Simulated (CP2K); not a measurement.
# BLYP-D3(BJ)/DZVP-MOLOPT-SR-GTH (core potential) run of CHBrF2 (bromodifluoromethane)

Aim: the vertical singlet–triplet gap of CHBrF2 (bromodifluoromethane) at BLYP-D3(BJ)/DZVP-MOLOPT-SR-GTH (core potential), from 2 runs. 

The calculation is run with CP2K 2026.2.

2 further runs of the same task are left out: 1 that didn't finish, 1 set aside as unsound or not needed.

**Experimental background.**

From NIST CCCBDB, for the gas: dipole moment 1.5 D.

The results are compared with them further down.

### Step 1. The molecule

The species is CHBrF2 (5 atoms), meant as a singlet with charge 0. SMILES: `FC(F)Br`. The shape is that of a PBE0-D4/def2-TZVP optimisation.

Bond lengths: F1–C2 1.332 Å, C2–F3 1.332 Å, C2–Br4 1.938 Å, C2–H5 1.090 Å. Angles: F1–C2–F3 108.5°, F1–C2–Br4 109.7°, F3–C2–Br4 109.7°, F1–C2–H5 110.3°, F3–C2–H5 110.3°, Br4–C2–H5 108.2°.

### Step 2. The energy at BLYP-D3(BJ)/DZVP-MOLOPT-SR-GTH (core potential)

molecule.xyz reads:

```xyz
5

F      0.174340    -0.623850     1.201130
C      0.141760     0.019230     0.034970
F      0.707870    -0.753840    -0.890480
Br    -1.695370     0.389750    -0.456680
H      0.671400     0.968700     0.111060
```

mol.inp reads:

```
&GLOBAL
  PROJECT_NAME mol
  RUN_TYPE ENERGY
  PRINT_LEVEL MEDIUM
&END GLOBAL
&FORCE_EVAL
  METHOD Quickstep
  &DFT
    BASIS_SET_FILE_NAME BASIS_MOLOPT
    POTENTIAL_FILE_NAME GTH_POTENTIALS
    &QS
      METHOD GPW
      EPS_DEFAULT 1.0E-10
    &END QS
    &MGRID
      CUTOFF 400
      REL_CUTOFF 50
      NGRIDS 4
    &END MGRID
    &POISSON
      PERIODIC NONE
      POISSON_SOLVER MULTIPOLE
    &END POISSON
    &SCF
      SCF_GUESS ATOMIC
      EPS_SCF 1.0E-06
      MAX_SCF 40
      &OT
        MINIMIZER DIIS
        PRECONDITIONER FULL_SINGLE_INVERSE
      &END OT
      &OUTER_SCF
        EPS_SCF 1.0E-06
        MAX_SCF 5
      &END OUTER_SCF
    &END SCF
    &XC
      &XC_FUNCTIONAL BLYP
      &END XC_FUNCTIONAL
      &VDW_POTENTIAL
        POTENTIAL_TYPE PAIR_POTENTIAL
        &PAIR_POTENTIAL
          TYPE DFTD3(BJ)
          PARAMETER_FILE_NAME dftd3.dat
          REFERENCE_FUNCTIONAL BLYP
          R_CUTOFF 15
        &END PAIR_POTENTIAL
      &END VDW_POTENTIAL
    &END XC
    &PRINT
      &MOMENTS
        PERIODIC F
        REFERENCE COM
        MAX_MOMENT 1
      &END MOMENTS
      &MO_CUBES
        NLUMO 3
        NHOMO -1
        WRITE_CUBE F
      &END MO_CUBES
      &HIRSHFELD OFF
      &END HIRSHFELD
    &END PRINT
  &END DFT
  &SUBSYS
    &CELL
      ABC 9.4 8.7 9.1
      PERIODIC NONE
    &END CELL
    &TOPOLOGY
      COORD_FILE_NAME molecule.xyz
      COORD_FILE_FORMAT XYZ
      &CENTER_COORDINATES
      &END CENTER_COORDINATES
    &END TOPOLOGY
    &KIND F
      BASIS_SET DZVP-MOLOPT-SR-GTH-q7
      POTENTIAL GTH-BLYP-q7
    &END KIND
    &KIND C
      BASIS_SET DZVP-MOLOPT-SR-GTH-q4
      POTENTIAL GTH-BLYP-q4
    &END KIND
    &KIND Br
      BASIS_SET DZVP-MOLOPT-SR-GTH-q7
      POTENTIAL GTH-BLYP-q7
    &END KIND
    &KIND H
      BASIS_SET DZVP-MOLOPT-SR-GTH-q1
      POTENTIAL GTH-BLYP-q1
    &END KIND
  &END SUBSYS
&END FORCE_EVAL
```

Launch:

```sh
$ OMP_NUM_THREADS=1 cp2k.psmp -i mol.inp > mol.out 2>&1
```

The program printed:

```text
CP2K| version string:                                       CP2K version 2026.2
[...]
 GLOBAL| Method name                                                        CP2K
[...]
 GLOBAL| Run type                                                         ENERGY
[...]
 DFT| Spin restricted Kohn-Sham (RKS) calculation                            RKS
 DFT| Multiplicity                                                             1
[...]
 DFT| Charge                                                                   0
[...]
 FUNCTIONAL| BECKE88:
 FUNCTIONAL| LYP:
[...]
 QS| Method:                                                                 GPW
[...]
 QS| Density cutoff [a.u.]:                                                200.0
[...]
 QS| Relative density cutoff [a.u.]:                                        25.0
[...]
                             - Atoms:                                          5
[...]
                             - Spherical basis functions:                     57
[...]
 Number of electrons:                                                         26
[...]
     1 OT DIIS     0.80E-01    0.7     0.19071567       -65.9941897278 -6.60E+01
[...]
    25 OT DIIS     0.80E-01    0.7     0.00000085       -68.1058235742 -2.49E-10
  *** SCF run converged in    25 steps ***
[...]
  Overlap energy of the core charge distribution:               0.00000032329010
  Self energy of the core charge distribution:               -171.68692233835688
  Core Hamiltonian energy:                                     47.28489658191625
  Hartree energy:                                              70.25390330524839
  Exchange-correlation energy:                                -13.95159737795133
  Dispersion energy:                                           -0.00610406832912
  Total energy:                                               -68.10582357418259
[...]
                     Mulliken Population Analysis
 #  Atom  Element  Kind  Atomic population                           Net charge
       1     F        1          7.109594                             -0.109594
       2     C        2          3.812495                              0.187505
       3     F        1          7.110593                             -0.110593
       4     Br       3          7.066823                             -0.066823
       5     H        4          0.900495                              0.099505
 # Total charge                             26.000000                  0.000000
[...]
  Dipole moment [Debye]
    X=  0.5872927E+00 Y=  0.1127971E+01 Z=  0.7916020E-01  Total=      1.2741657
[...]
 HOMO - LUMO gap [eV] :    5.914259
 ENERGY| Total FORCE_EVAL ( QS ) energy [hartree]            -68.105823574182594
[...]
```

Run time: 19 s. Hardware: 1 thread of Arm Neoverse V1, shared host; peak memory 0.69 GiB.

### Step 3. The triplet, same level

molecule.inp reads:

```
&GLOBAL
  PROJECT_NAME molecule
  RUN_TYPE ENERGY
  PRINT_LEVEL MEDIUM
&END GLOBAL
&FORCE_EVAL
  METHOD QUICKSTEP
  &DFT
    BASIS_SET_FILE_NAME BASIS_MOLOPT
    POTENTIAL_FILE_NAME GTH_POTENTIALS
    CHARGE 0
    MULTIPLICITY 3
    LSD T
    &QS
      METHOD GPW
      EPS_DEFAULT 1.0E-10
    &END QS
    &MGRID
      CUTOFF 400
      REL_CUTOFF 50
      NGRIDS 4
    &END MGRID
    &POISSON
      PERIODIC NONE
      POISSON_SOLVER MULTIPOLE
    &END POISSON
    &SCF
      SCF_GUESS ATOMIC
      EPS_SCF 1.0E-06
      MAX_SCF 30
      &OT ON
        MINIMIZER DIIS
        PRECONDITIONER FULL_ALL
      &END OT
      &OUTER_SCF
        EPS_SCF 1.0E-06
        MAX_SCF 10
      &END OUTER_SCF
    &END SCF
    &XC
      &XC_FUNCTIONAL BLYP
      &END XC_FUNCTIONAL
      &VDW_POTENTIAL
        POTENTIAL_TYPE PAIR_POTENTIAL
        &PAIR_POTENTIAL
          TYPE DFTD3(BJ)
          PARAMETER_FILE_NAME dftd3.dat
          REFERENCE_FUNCTIONAL BLYP
          R_CUTOFF 15
        &END PAIR_POTENTIAL
      &END VDW_POTENTIAL
    &END XC
    &PRINT
      &MOMENTS
        PERIODIC F
        REFERENCE COM
        MAX_MOMENT 1
      &END MOMENTS
      &MO_CUBES
        NLUMO 3
        NHOMO -1
        WRITE_CUBE F
      &END MO_CUBES
      &HIRSHFELD OFF
      &END HIRSHFELD
    &END PRINT
  &END DFT
  &SUBSYS
    &CELL
      ABC [angstrom] 9.4 8.7 9.1
      PERIODIC NONE
    &END CELL
    &COORD
      F      5.368090     3.618720     5.595805
      C      5.335510     4.261800     4.429645
      F      5.901620     3.488730     3.504195
      Br     3.498380     4.632320     3.937995
      H      5.865150     5.211270     4.505735
    &END COORD
    &KIND F
      BASIS_SET DZVP-MOLOPT-SR-GTH-q7
      POTENTIAL GTH-BLYP-q7
    &END KIND
    &KIND C
      BASIS_SET DZVP-MOLOPT-SR-GTH-q4
      POTENTIAL GTH-BLYP-q4
    &END KIND
    &KIND Br
      BASIS_SET DZVP-MOLOPT-SR-GTH-q7
      POTENTIAL GTH-BLYP-q7
    &END KIND
    &KIND H
      BASIS_SET DZVP-MOLOPT-SR-GTH-q1
      POTENTIAL GTH-BLYP-q1
    &END KIND
  &END SUBSYS
&END FORCE_EVAL
```

Launch:

```sh
$ OMP_NUM_THREADS=1 cp2k.psmp -i molecule.inp > molecule.out 2>&1
```

The program printed:

```text
CP2K| version string:                                       CP2K version 2026.2
[...]
 GLOBAL| Method name                                                        CP2K
[...]
 GLOBAL| Run type                                                         ENERGY
[...]
 DFT| Spin unrestricted (spin-polarized) Kohn-Sham calculation               UKS
 DFT| Multiplicity                                                             3
[...]
 DFT| Charge                                                                   0
[...]
 FUNCTIONAL| BECKE88:
 FUNCTIONAL| LYP:
[...]
 QS| Method:                                                                 GPW
[...]
 QS| Density cutoff [a.u.]:                                                200.0
[...]
 QS| Relative density cutoff [a.u.]:                                        25.0
[...]
                             - Atoms:                                          5
[...]
                             - Spherical basis functions:                     57
[...]
 Number of electrons:                                                         14
[...]
     1 OT DIIS     0.15E+00    1.3     0.10071797       -66.0435772755 -6.60E+01
[...]
    16 OT DIIS     0.15E+00    1.4     0.00000027       -67.8886998332 -8.55E-10
  *** SCF run converged in    16 steps ***
[...]
  Overlap energy of the core charge distribution:               0.00000032329010
  Self energy of the core charge distribution:               -171.68692233835688
  Core Hamiltonian energy:                                     47.70535098246879
  Hartree energy:                                              70.11073460869544
  Exchange-correlation energy:                                -14.01175934100056
  Dispersion energy:                                           -0.00610406832912
  Total energy:                                               -67.88869983323224
[...]
                     Mulliken Population Analysis
 #  Atom  Element  Kind  Atomic population (alpha,beta) Net charge  Spin moment
       1     F        1         3.601786     3.565254    -0.167040     0.036532
       2     C        2         2.234102     1.654186     0.111712     0.579916
       3     F        1         3.599705     3.558979    -0.158684     0.040726
       4     Br       3         4.089044     2.783788     0.127169     1.305256
       5     H        4         0.475364     0.437793     0.086843     0.037571
 # Total charge and spin       14.000000    12.000000    -0.000000     2.000000
[...]
  Dipole moment [Debye]
    X= -0.2140312E+00 Y=  0.1277621E+01 Z= -0.1248218E+00  Total=      1.3014238
[...]
 HOMO - LUMO gap [eV] :    0.174944
 ENERGY| Total FORCE_EVAL ( QS ) energy [hartree]            -67.888699833232238
[...]
```

It took 67 s on 1 thread of Arm Neoverse V1, shared host; peak memory 0.87 GiB.

### Step 4. What came out

Level: BLYP-D3(BJ)/DZVP-MOLOPT-SR-GTH (core potential).

```
                                        quantity          value
                           singlet: total energy   -68.10582 Eh
                          singlet: dipole moment         1.27 D
                            singlet: HOMO energy       -7.18 eV
                            singlet: LUMO energy       -1.26 eV
                          singlet: HOMO–LUMO gap        5.91 eV
                      singlet: dispersion energy  -16.03 kJ/mol
                           triplet: total energy   -67.88870 Eh
                          triplet: dipole moment         1.30 D
     triplet: HOMO energy (highest over α and β)       -1.51 eV
                      triplet: dispersion energy  -16.03 kJ/mol
                                   triplet: ⟨S²⟩          2.003
vertical energy of the triplet above the singlet       5.908 eV
```

At this shape the triplet lies 5.91 eV (136 kcal/mol) above the singlet. At BLYP-D3(BJ)/DZVP-MOLOPT-SR-GTH: Experiment gives 1.50 D for the dipole moment (NIST CCCBDB), so the computed value is 0.23 D (15 %) too low.
